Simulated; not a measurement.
# GdNbO3: what a guessed cell relaxes into

The task: take a trial cell of GdNbO3 to zero force and stress.

Program: an electronic-structure code. Level of theory: DFT PBE, scalar-relativistic, plane waves, PAW. These are calculated values, not measurements.

## 1. The starting structure

The structure is cubic, space group Pm-3m (No. 221). The conventional cell has a = 3.934 Å, b = 3.934 Å, c = 3.934 Å, α = 90.00°, β = 90.00°, γ = 90.00°. Gd (site symmetry m-3m) is surrounded by 12 O at 2.78 Å. Nb (site symmetry m-3m) is surrounded by 6 O at 1.97 Å. O (site symmetry 4/mmm) has 2 Nb at 1.97 Å and 4 Gd at 2.78 Å in its first shell of neighbours.

Coordinates:

```
CELL_PARAMETERS angstrom
3.93449 0.00000 0.00000
0.00000 3.93449 0.00000
0.00000 0.00000 3.93449
ATOMIC_POSITIONS crystal
Gd 0.50000 0.50000 0.50000
Nb 0.00000 0.00000 0.00000
O 0.50000 0.00000 0.00000
O 0.00000 0.50000 0.00000
O 0.00000 0.00000 0.50000
```

The cell is invented: species swapped into a database cell of RbCuBr3 (Pm-3m, No. 221), with Gd on the Rb sites, Nb on the Cu sites and O on the Br sites. Its size is a rough estimate.

## 2. Probe: one point on a coarse mesh

Input file input.yaml:

```yaml
crystal:
  lattice:
    - [3.93448761, 0.0, 0.0]
    - [0.0, 3.93448761, 0.0]
    - [0.0, 0.0, 3.93448761]
  atoms:
    - { symbol: Gd, position: [0.5, 0.5, 0.5], spin: 7.0 }
    - { symbol: Nb, position: [0.0, 0.0, 0.0] }
    - { symbol: O, position: [0.5, 0.0, 0.0] }
    - { symbol: O, position: [0.0, 0.5, 0.0] }
    - { symbol: O, position: [0.0, 0.0, 0.5] }
basis:
  ecutwfc: 420
kpoints:
  mp_grid: { grid: [4, 4, 4] }
hamiltonian:
  xc: pbe
scf:
  occupations: { method: gaussian, width: 0.1 }
  lower_state_search: "off"
output:
  forces: true
  stress: true
  eigenvalues: true
  populations: true
magnetization:
  spin_polarized: true
```

Started as:

```console
dft run input.yaml --threads 1 --pin off --max-ram 2560MiB --backend cpu --events-out ev --progress --plain --runs-dir out
```

What it wrote (excerpt; [...] marks lines left out):

```text
[...]
SCF converged after 24 iterations
Magnetization: 6.3460 μB (27.6730 up, 21.3270 down)
Absolute magnetization: 6.9456 μB (∫|ρ↑−ρ↓|, with the PAW one-centre terms)
Spin contamination: 0.3577 ħ² per cell (⟨S²⟩ above its minimum at these occupations)
Per-site moments (μB) at R_I (Å): [(6.538772740905388, 1.147617433679249), (-0.10762872554679874, 0.8114880695625001), (-0.02087650744006833, 0.8114880695625001), (-0.020876507440067943, 0.8114880695625001), (-0.02087650744006808, 0.8114880695625001)]
Free energy (F): -15591.907319 eV
[...]
E sigma→0 (E₀):  -15591.892066 eV
Entropy (-TS):   -0.030505 eV (-6.101 meV/atom)
Fermi energy:    17.250263 eV
[...]
  atom   2  Nb    -0.00000000    -0.00000000     0.00000000
  atom   3  O      0.00000000    -0.00000000    -0.00000000
  atom   4  O      0.00000000     0.00000000    -0.00000000
  atom   5  O      0.00000000     0.00000000     0.00000000
[...]
--- Stress (GPa, compression-positive) ---
       17.830388       0.000000       0.000000
        0.000000      17.830388      -0.000000
        0.000000      -0.000000      17.830388
  P = ⅓ Tr σ = 17.8304 GPa (178.304 kbar)
--- Band table (eV; the first three rows and the last of 20) ---
[...]
--- Löwdin populations: 5 sites ---
  site symbol       q [e]    m [muB]
     0     Gd     17.0487     6.6559
     1     Nb     11.9889    -0.2335
     2      O      6.6018    -0.0207
     3      O      6.6018    -0.0207
     4      O      6.6018    -0.0207
  spilling = 0.003206 (of n_electrons = 49.000000)
```

Run time: 15 s. Hardware: 1 thread of AMD EPYC (Zen 3), shared host; peak memory 0.37 GiB.

By site:

```
atom  moment in the atom's sphere (μB)  Löwdin electrons
 Gd1                              6.54             17.05
 Nb2                             -0.11             11.99
  O3                             -0.02              6.60
  O4                             -0.02              6.60
  O5                             -0.02              6.60
```

The Löwdin counts miss 0.16 of the 49 electrons, which the atomic orbitals do not span, so they are no charges.

Read-out: pressure 17.8 GPa, largest force 0.00 eV/Å, gap on this mesh none (metal). A cheap, loose relaxation comes first.

## 3. A loose first relaxation

Edit input.yaml of step 2 so:

```diff
@@ -27 +27,6 @@
   spin_polarized: true
+relax:
+  adjacent_minimum: "off"
+  f_tol: 0.04
+  max_steps: 70
+  cell: { stress_tol: 0.4 }
```

Started as:

```console
dft run input.yaml --threads 1 --pin off --max-ram 2560MiB --backend cpu --events-out ev --progress --plain --runs-dir out
```

What it wrote:

```text
Warning: RAYON_NUM_THREADS=1 ignored (pool sized by the plan → 1); use --threads N
Gd: projections on atomic orbitals take those of the free atom [Kr 4d10] 4f7 5s2 5p6 5d1 6s2, of charge +0.00 (hamiltonian.pseudopotentials.projection_atoms); the dataset's partial waves leave at most 2.5e-4 of an orbital's norm unspanned inside its sphere
Engine: dft, x86_64-unknown-linux-gnu
Pseudopotentials: kind: paw
Pseudopotential: Gd, paw, valence charge 18, recommended cutoff 420 eV (normal), Gd.paw
Pseudopotential: Nb, paw, valence charge 13, recommended cutoff 420 eV (normal), Nb.paw
Pseudopotential: O, paw, valence charge 6, recommended cutoff 420 eV (normal), O.paw
Functional definition: PBE
  parameter kappa = 0.804
  parameter beta = 0.06672455060314922
  exchange = pbe_x(kappa = kappa, mu = beta*pi^2/3)
  correlation = pbe_c(beta = beta)
Crystal: 5 atoms, lattice volume = 60.907 Å³
Basis set: ecut = 420 eV, 1213 PW (Γ), exchange–correlation on 54×54×54 points (8 copies of the dense FFT grid, shifted against one another)
Bands: 34, of which v1, the nominal top of the filled ones, is band 25 counted from 1 (24 counted from 0)
Symmetry: 48 space group operations
Space group: Pm-3m (ITA 221), of the structure as read, at distance tolerance 3.9e-5 Å
Magnetic group: BNS 221.92 (UNI 1594), of the structure as read, at distance tolerance 3.9e-5 Å
k-points: 10 of 64
Non-local potential: Gd, projectors of the file, l = 0: 3, l = 1: 2, l = 2: 2, l = 3: 3
Non-local potential: Nb, projectors of the file, l = 0: 3, l = 1: 2, l = 2: 2, l = 3: 1
Non-local potential: O, projectors of the file, l = 0: 2, l = 1: 2, l = 2: 1
PAW form: soft (Blöchl's): semilocal exchange-correlation on the pseudo side does not see the compensation charge
PAW one-centre angular grid: Gd, 590 points (default); XC on 64 Gauss nodes
PAW one-centre angular grid: Nb, 590 points (default); XC on 64 Gauss nodes
PAW one-centre angular grid: O, 110 points (default); XC on 64 Gauss nodes
Initial density: superposition of atomic densities (chi_scale 0.1, normalization cell, long waves kept (reshape's long-wave potential 0.00 eV rms))
Starting moments: Σ|m| = 7 μB on 1 of 5 sites
Initial wavefunctions: pseudopotential atomic-orbital guess
Functional: x = pbe(κ = 0.804, μ = 0.2195149727645171), c = pbe(β = 0.06672455060314922)
SCF iter   1: F=—  HF=-15601.176470 eV  |F-HF|=—  |Δ(HF+E_count)|=         —  Δρ=5.03e-1 (↑2.19e-1 ↓5.03e-1)  dr2=3.69e2  dr2_m=1.58e1  M=1.373 μB ∫|m|=1.397 μB  β_m=0.03  ethr=3.10e-3  ⟨swp⟩=5.6  Hψ=2761  notcnv=0
Mixer restart at iter 1: flushing history
preconditioner: auto → Kerker (q_TF=auto, 2.631 Å⁻¹)  [metal: Δε(μ)=0.030 eV  Ē_g=14.313 eV  σ=0.100 eV  W_gap=0.16  n_scr=18 (ndim 8)  ℏωp=31.9 eV  f_vac=0.000  D(μ)=9.71/eV (n_scr^D=170)]
spin=Collinear: Kerker preconditioning applied to the charge; magnetization (m = ρ↑ − ρ↓) channel mixes plain (no charge-response kernel on spin).
SCF iter   2: F=—  HF=-15595.374558 eV  |F-HF|=—  |Δ(HF+E_count)|=    5.80e0  Δρ=1.87e-1 (↑1.87e-1 ↓9.52e-2)  dr2=4.17e1  dr2_m=5.37e0  M=5.000 μB ∫|m|=5.133 μB  β_m=0.10  ethr=3.10e-3  ⟨swp⟩=2.9  Hψ=1299  notcnv=0  defer=47
Mixer restart at iter 2: flushing history
SCF iter   3: F=—  HF=-15592.738178 eV  |F-HF|=—  |Δ(HF+E_count)|=    2.64e0  Δρ=1.63e-1 (↑1.63e-1 ↓8.24e-2)  dr2=2.94e1  dr2_m=4.74e0  M=5.000 μB ∫|m|=5.274 μB  β_m=0.12  ethr=3.10e-3  ⟨swp⟩=2.9  Hψ=1193  notcnv=0  defer=38
Mixer restart at iter 3: flushing history
SCF iter   4: F=—  HF=-15591.254216 eV  |F-HF|=—  |Δ(HF+E_count)|=    1.48e0  Δρ=1.37e-1 (↑1.37e-1 ↓8.69e-2)  dr2=1.04e1  dr2_m=5.96e0  M=5.589 μB ∫|m|=5.873 μB  β_m=0.85  ethr=3.10e-3  ⟨swp⟩=2.8  Hψ=1132  notcnv=0  defer=35
Mixer restart at iter 4: flushing history
SCF iter   5: F=—  HF=-15590.912115 eV  |F-HF|=—  |Δ(HF+E_count)|=   3.42e-1  Δρ=1.45e-1 (↑6.13e-2 ↓1.45e-1)  dr2=3.23e0  dr2_m=5.71e0  M=6.924 μB ∫|m|=7.106 μB  β_m=0.36  ethr=3.10e-3  ⟨swp⟩=2.9  Hψ=1505  notcnv=0  defer=28
Mixer restart at iter 5: flushing history
SCF iter   6: F=—  HF=-15589.929838 eV  |F-HF|=—  |Δ(HF+E_count)|=   9.82e-1  Δρ=4.05e-2 (↑4.05e-2 ↓2.45e-2)  dr2=3.62e0  dr2_m=1.62e-1  M=5.672 μB ∫|m|=6.142 μB  β_m=0.28  ethr=3.10e-3  ⟨swp⟩=2.9  Hψ=1082  notcnv=0  defer=37
Mixer restart at iter 6: flushing history
SCF iter   7: F=—  HF=-15590.137381 eV  |F-HF|=—  |Δ(HF+E_count)|=   2.08e-1  Δρ=5.99e-2 (↑3.58e-2 ↓5.99e-2)  dr2=4.07e-1  dr2_m=1.13e0  M=6.374 μB ∫|m|=6.715 μB  β_m=0.12  ethr=3.10e-3  ⟨swp⟩=1.5  Hψ=785  notcnv=0  defer=38
Mixer restart at iter 7: flushing history
SCF iter   8: F=—  HF=-15590.103870 eV  |F-HF|=—  |Δ(HF+E_count)|=   3.35e-2  Δρ=4.32e-2 (↑3.22e-2 ↓4.32e-2)  dr2=4.45e-1  dr2_m=6.54e-1  M=6.228 μB ∫|m|=6.605 μB  β_m=0.28  ethr=8.30e-4  ⟨swp⟩=1.6  Hψ=737  notcnv=0  defer=38
Mixer restart at iter 8: flushing history
SCF iter   9: F=—  HF=-15590.128593 eV  |F-HF|=—  |Δ(HF+E_count)|=   2.47e-2  Δρ=2.58e-2 (↑2.58e-2 ↓2.55e-2)  dr2=6.27e-1  dr2_m=2.39e-1  M=6.083 μB ∫|m|=6.519 μB  β_m=0.30  ethr=8.30e-4  ⟨swp⟩=1.7  Hψ=698  notcnv=0  defer=38
Mixer restart at iter 9: flushing history
spin-set hold released at iteration 9 (site moments contracting): the magnetisation degrees of freedom join the quasi-Newton model from the next iteration; the mixer history was flushed
SCF iter  10: F=—  HF=-15590.889126 eV  |F-HF|=—  |Δ(HF+E_count)|=   7.61e-1  Δρ=5.11e-2 (↑2.07e-2 ↓5.11e-2)  dr2=4.80e-1  dr2_m=6.37e-1  M=6.491 μB ∫|m|=6.864 μB  β_m=0.65  ethr=8.30e-4  ⟨swp⟩=2.0  Hψ=1173  notcnv=0  defer=38
SCF iter  11: F=—  HF=-15592.543274 eV  |F-HF|=—  |Δ(HF+E_count)|=    1.65e0  Δρ=1.10e-1 (↑2.22e-2 ↓1.10e-1)  dr2=1.26e1  dr2_m=1.21e0  M=5.375 μB ∫|m|=5.538 μB  β_m=0.21  ethr=8.30e-4  ⟨swp⟩=3.2  Hψ=1480  notcnv=0  defer=39  recentre
SCF iter  12: F=—  HF=-15591.621279 eV  |F-HF|=—  |Δ(HF+E_count)|=   9.22e-1  Δρ=5.80e-2 (↑1.26e-2 ↓5.80e-2)  dr2=1.42e0  dr2_m=6.11e-1  M=6.808 μB ∫|m|=7.046 μB  β_m=0.38  ethr=8.30e-4  ⟨swp⟩=3.1  Hψ=1484  notcnv=0  defer=30
SCF iter  13: F=—  HF=-15591.937323 eV  |F-HF|=—  |Δ(HF+E_count)|=   3.16e-1  Δρ=2.74e-2 (↑3.70e-3 ↓2.74e-2)  dr2=5.97e-1  dr2_m=8.75e-2  M=6.832 μB ∫|m|=7.011 μB  β_m=0.41  ethr=8.30e-4  ⟨swp⟩=2.5  Hψ=1325  notcnv=0  defer=39
SCF iter  14: F=—  HF=-15591.902863 eV  |F-HF|=—  |Δ(HF+E_count)|=   3.45e-2  Δρ=4.50e-3 (↑1.99e-3 ↓4.50e-3)  dr2=1.72e-2  dr2_m=1.83e-3  M=6.632 μB ∫|m|=6.853 μB  β_m=0.70  ethr=8.30e-4  ⟨swp⟩=1.5  Hψ=719  notcnv=0  defer=39
SCF iter  15: F=—  HF=-15591.905724 eV  |F-HF|=—  |Δ(HF+E_count)|=   2.86e-3  Δρ=7.56e-3 (↑1.84e-3 ↓7.56e-3)  dr2=3.88e-2  dr2_m=9.07e-3  M=6.493 μB ∫|m|=6.779 μB  β_m=0.70  ethr=3.51e-5  ⟨swp⟩=2.1  Hψ=1257  notcnv=0  defer=39
SCF iter  16: F=—  HF=-15591.905932 eV  |F-HF|=—  |Δ(HF+E_count)|=   2.08e-4  Δρ=1.84e-3 (↑3.67e-4 ↓1.84e-3)  dr2=2.75e-3  dr2_m=4.62e-4  M=6.538 μB ∫|m|=6.858 μB  β_m=0.66  ethr=3.51e-5  ⟨swp⟩=2.0  Hψ=781  notcnv=0  defer=39
SCF iter  17: F=—  HF=-15591.905991 eV  |F-HF|=—  |Δ(HF+E_count)|=   5.83e-5  Δρ=5.61e-4 (↑3.74e-4 ↓5.61e-4)  dr2=1.54e-4  dr2_m=9.79e-5  M=6.511 μB ∫|m|=6.855 μB  β_m=0.83  ethr=5.62e-6  ⟨swp⟩=1.6  Hψ=656  notcnv=0  defer=39
SCF iter  18: F=—  HF=-15591.906344 eV  |F-HF|=—  |Δ(HF+E_count)|=   3.53e-4  Δρ=3.99e-4 (↑2.52e-4 ↓3.99e-4)  dr2=2.45e-5  dr2_m=5.00e-5  M=6.459 μB ∫|m|=6.880 μB  β_m=0.92  ethr=3.15e-7  ⟨swp⟩=2.0  Hψ=1135  notcnv=0  defer=39
SCF iter  19: F=—  HF=-15591.907123 eV  |F-HF|=—  |Δ(HF+E_count)|=   7.79e-4  Δρ=4.41e-4 (↑1.41e-4 ↓4.41e-4)  dr2=1.18e-4  dr2_m=3.88e-5  M=6.441 μB ∫|m|=6.899 μB  β_m=0.92  ethr=4.99e-8  ⟨swp⟩=2.3  Hψ=1190  notcnv=0  defer=39
SCF iter  20: F=—  HF=-15591.907305 eV  |F-HF|=—  |Δ(HF+E_count)|=   1.82e-4  Δρ=1.34e-3 (↑3.45e-4 ↓1.34e-3)  dr2=1.46e-3  dr2_m=2.53e-4  M=6.384 μB ∫|m|=6.908 μB  β_m=0.73  ethr=4.99e-8  ⟨swp⟩=2.5  Hψ=1175  notcnv=0  defer=39  recentre
SCF iter  21: F=—  HF=-15591.907312 eV  |F-HF|=—  |Δ(HF+E_count)|=   7.10e-6  Δρ=3.42e-4 (↑6.06e-5 ↓3.42e-4)  dr2=6.92e-5  dr2_m=1.86e-5  M=6.362 μB ∫|m|=6.941 μB  β_m=0.87  ethr=4.99e-8  ⟨swp⟩=2.3  Hψ=1186  notcnv=0  defer=39
SCF iter  22: F=—  HF=-15591.907318 eV  |F-HF|=—  |Δ(HF+E_count)|=   5.27e-6  Δρ=1.60e-4 (↑4.94e-5 ↓1.60e-4)  dr2=2.05e-5  dr2_m=3.54e-6  M=6.352 μB ∫|m|=6.940 μB  β_m=0.72  ethr=4.99e-8  ⟨swp⟩=2.0  Hψ=1006  notcnv=0  defer=39
SCF iter  23: F=—  HF=-15591.907318 eV  |F-HF|=—  |Δ(HF+E_count)|=   7.67e-7  Δρ=1.05e-5 (↑9.71e-6 ↓1.05e-5)  dr2=4.16e-8  dr2_m=3.99e-8  M=6.348 μB ∫|m|=6.944 μB  β_m=0.72  ethr=4.18e-8  ⟨swp⟩=1.8  Hψ=804  notcnv=0  defer=39
SCF iter  24: F=-15591.907319 eV  HF=-15591.907319 eV  |F-HF|=4.44e-8  |Δ(HF+E_count)|=   1.06e-7  Δρ=1.10e-5 (↑5.35e-6 ↓1.10e-5)  dr2=7.85e-8  dr2_m=2.53e-8  M=6.346 μB ∫|m|=6.945 μB  ethr=8.48e-11  ⟨swp⟩=8.0  Hψ=3146  notcnv=0
SCF 1 converged in 24 iterations: F = -15591.907319 eV  dr2 = 7.85e-8
relax step   1: F+E_penalty+E_count = -15591.90731852 eV  Δ(F+E_penalty+E_count) = +0.000e0 eV  max|allowed force component| = 1.662e-29 eV/Å  Δτ_max = 0.0000 Å  P = +17.830 GPa  Ω = 60.907 Å³  (24 SCF iters, dr2 threshold 1.00e-7 eV, accepted)
[... 29 lines left out ...]
relax step   2: F+E_penalty+E_count = -15592.14270584 eV  Δ(F+E_penalty+E_count) = -2.354e-1 eV  max|allowed force component| = 6.995e-30 eV/Å  Δτ_max = 0.0000 Å  P = -2.365 GPa  Ω = 66.832 Å³  energy of the carried Pulay correction = -2.140e-2 eV  (19 SCF iters, dr2 threshold 5.00e-7 eV, accepted)
[... 19 lines left out ...]
relax step   3: F+E_penalty+E_count = -15592.15161740 eV  Δ(F+E_penalty+E_count) = -8.912e-3 eV  max|allowed force component| = 4.207e-30 eV/Å  Δτ_max = 0.0000 Å  P = -0.297 GPa  Ω = 66.079 Å³  energy of the carried Pulay correction = -1.879e-2 eV  (14 SCF iters, dr2 threshold 5.00e-7 eV, accepted)
[... 19 lines left out ...]
relax step   4: F+E_penalty+E_count = -15592.18078753 eV  Δ(F+E_penalty+E_count) = -2.917e-2 eV  max|allowed force component| = 1.031e-29 eV/Å  Δτ_max = 0.0000 Å  P = +0.391 GPa  Ω = 66.079 Å³  stress off target by 3.91e-1 GPa  SCF on the basis re-selected at this cell (its energy is not comparable with the rows above)  (13 SCF iters)
basis re-selected at this cell: Δ(F+E_penalty+E_count) = -2.917e-2 eV, ΔP = +0.688 GPa vs the last step (what re-selecting the basis moved, of the pressure what is left beyond the Pulay correction that the steps carried, after the strain that the cell walked since its last selection, with what the two solves' SCF thresholds leave and, on support functions, any second-order correction that the steps lacked; it is no measure of the basis error at this ecutwfc). The dense FFT grid was sized anew with the basis: this SCF ran on 30×30×30 points, the steps before it on 27×27×27, so part of this shift can come from that change (see relax.cell in the input reference). This SCF's stress stands 3.91e-1 GPa from its target on what of the cell is left free (relax.cell.stress_tol is 4.00e-1 GPa) and its largest allowed force component is 1.03e-29 eV/Å (relax.f_tol is 4.00e-2 eV/Å): within both
SCF converged after 13 iterations
Magnetization: 6.1945 μB (27.5972 up, 21.4028 down)
Absolute magnetization: 7.0016 μB (∫|ρ↑−ρ↓|, with the PAW one-centre terms)
Spin contamination: 0.4424 ħ² per cell (⟨S²⟩ above its minimum at these occupations)
Per-site moments (μB) at R_I (Å): [(6.514944467880138, 1.1792257735668863), (-0.1617669773409565, 0.8338385410390975), (-0.02200606394286416, 0.8338385410390975), (-0.02200606394286452, 0.8338385410390975), (-0.022006063942864022, 0.8338385410390975)]
Free energy (F): -15592.180788 eV
Harris-Foulkes:  -15592.180788 eV  (|F-HF|=1.20e-9)
Internal energy: -15592.148110 eV  (E = F + TS)
E sigma→0 (E₀):  -15592.164449 eV
Entropy (-TS):   -0.032678 eV (-6.536 meV/atom)
Fermi energy:    15.716935 eV
--- Per-component energies (eV) ---
  E_band       = -34.586466
  E_kinetic    = 1313.484745
  E_local      = -3483.067673  (includes V_loc(G=0)·N_el)
  E_nonlocal   = 574.980423
  E_hartree    = 1318.301780
  E_xc         = -625.959005
  E_vxc        = -743.164884  (∫ρ·V_xc dr)
  E_paw        = -10008.475885  (= ΣΔE_a)
  E_vpaw       = -333.430453  (= ΣTr[D̂ρ^β])
  E_aug_tail   = 0.007303  (compensation charges beyond the density's cutoff)
  E_ewald      = -4681.419798
  E_smearing   = -0.032678  (= −TS)
  E_closure    = -0.000000  (closes the sum)
  Σ components = -15592.180788   (vs F -15592.180788, Δ=0.00e0)
--- Forces (eV/Å), atoms counted from 1 ---
  atom   1  Gd     0.00000000     0.00000000     0.00000000
  atom   2  Nb     0.00000000     0.00000000    -0.00000000
  atom   3  O     -0.00000000     0.00000000     0.00000000
  atom   4  O      0.00000000     0.00000000     0.00000000
  atom   5  O     -0.00000000     0.00000000     0.00000000
  max |Σ_I F_I| component: 2.10e-29 eV/Å
--- Stress (GPa, compression-positive) ---
        0.390997       0.000000      -0.000000
        0.000000       0.390997       0.000000
       -0.000000       0.000000       0.390997
  P = ⅓ Tr σ = 0.3910 GPa (3.910 kbar)
--- Band table (eV; the first three rows and the last of 20) ---
  k-point 0 ↑: bands = ["-40.7886", "-30.3102", "-17.0197", "-17.0197", "-17.0197", "-7.9008", "-7.9008", "-7.9008", "-5.4091", "-4.8282", "-4.8282", "9.3393", "9.3393", "9.3393", "10.1440", "10.1440", "10.1440", "11.1695", "11.1695", "11.1695", "11.3114", "11.3114", "11.3114", "11.5302", "11.5541", "11.5541", "11.5541", "14.2408", "14.2408", "14.2408", "15.2767", "15.2767", "15.7365", "18.4692"]
[... 3 lines left out ...]
--- Relaxed structure (3 steps of the walk, 3 accepted, 1 SCFs on fresh bases) ---
  F+E_penalty+E_count = -15592.18078753 eV   max|allowed force component| = 1.031e-29 eV/Å   (the final SCF, on the basis selected at the relaxed cell)
  cell:  # Å, volume = 66.0791 Å³
    - [4.042853532310776, 1.2759285881565438e-33, 0.0]
    - [1.2759285881565438e-33, 4.042853532310776, 1.6049416203226965e-35]
    - [0.0, 1.6049416203226965e-35, 4.042853532310776]
  atoms:
    - { symbol: Gd, position: [0.5, 0.5, 0.5] }
    - { symbol: Nb, position: [-9.993949300602917e-36, -3.059372234854934e-37, 3.0593722348182984e-37] }
    - { symbol: O, position: [0.5, 7.138535214721436e-37, 3.059372234878586e-37] }
    - { symbol: O, position: [-9.993949300583005e-36, 0.5, 3.0593722348553956e-37] }
    - { symbol: O, position: [-5.914786320777788e-36, -3.0593722348526192e-37, 0.5] }
--- Löwdin populations: 5 sites ---
  site symbol       q [e]    m [muB]
     0     Gd     16.9669     6.6053
     1     Nb     11.9590    -0.3301
     2      O      6.6376    -0.0217
     3      O      6.6376    -0.0217
     4      O      6.6376    -0.0217
  spilling = 0.003295 (of n_electrons = 49.000000)
```

It took 47 s on 1 thread of AMD EPYC (Zen 3), shared host; peak memory 0.39 GiB.

The steps of the relaxation:

```csv
step,energy from step 1 (eV/cell),largest force component (eV/Å),pressure (GPa),volume (Å³)
1,0.0000,0.0000,17.83,60.91
2,-0.2354,0.0000,-2.37,66.83
3,-0.2443,0.0000,-0.30,66.08
4,-0.2735,0.0000,0.39,66.08
```

Step 1 is the start. Step 4 repeats the geometry before it on a plane-wave basis chosen anew for that cell, so its energy need not be comparable with the rows above.

|  | before | after | change |
| --- | --- | --- | --- |
| a (Å) | 3.934 | 4.043 | +2.8 % |
| b (Å) | 3.934 | 4.043 | +2.8 % |
| c (Å) | 3.934 | 4.043 | +2.8 % |
| volume (Å³/atom) | 12.18 | 13.22 | +8.5 % |
| shortest distance (Å) | 1.967 | 2.021 | +2.8 % |
| space group (0.01 Å) | Pm-3m | Pm-3m | same |

Forces and stress were held to the start's 48 operations: a distortion of lower symmetry was not tested.

Per atom:

```
atom  moment in the atom's sphere (μB)  Löwdin electrons
 Gd1                              6.51             16.97
 Nb2                             -0.16             11.96
  O3                             -0.02              6.64
  O4                             -0.02              6.64
  O5                             -0.02              6.64
```

The Löwdin counts miss 0.16 of the 49 electrons, which the atomic orbitals do not span, so they are no charges.

(Part 1 of 3 ends here.)
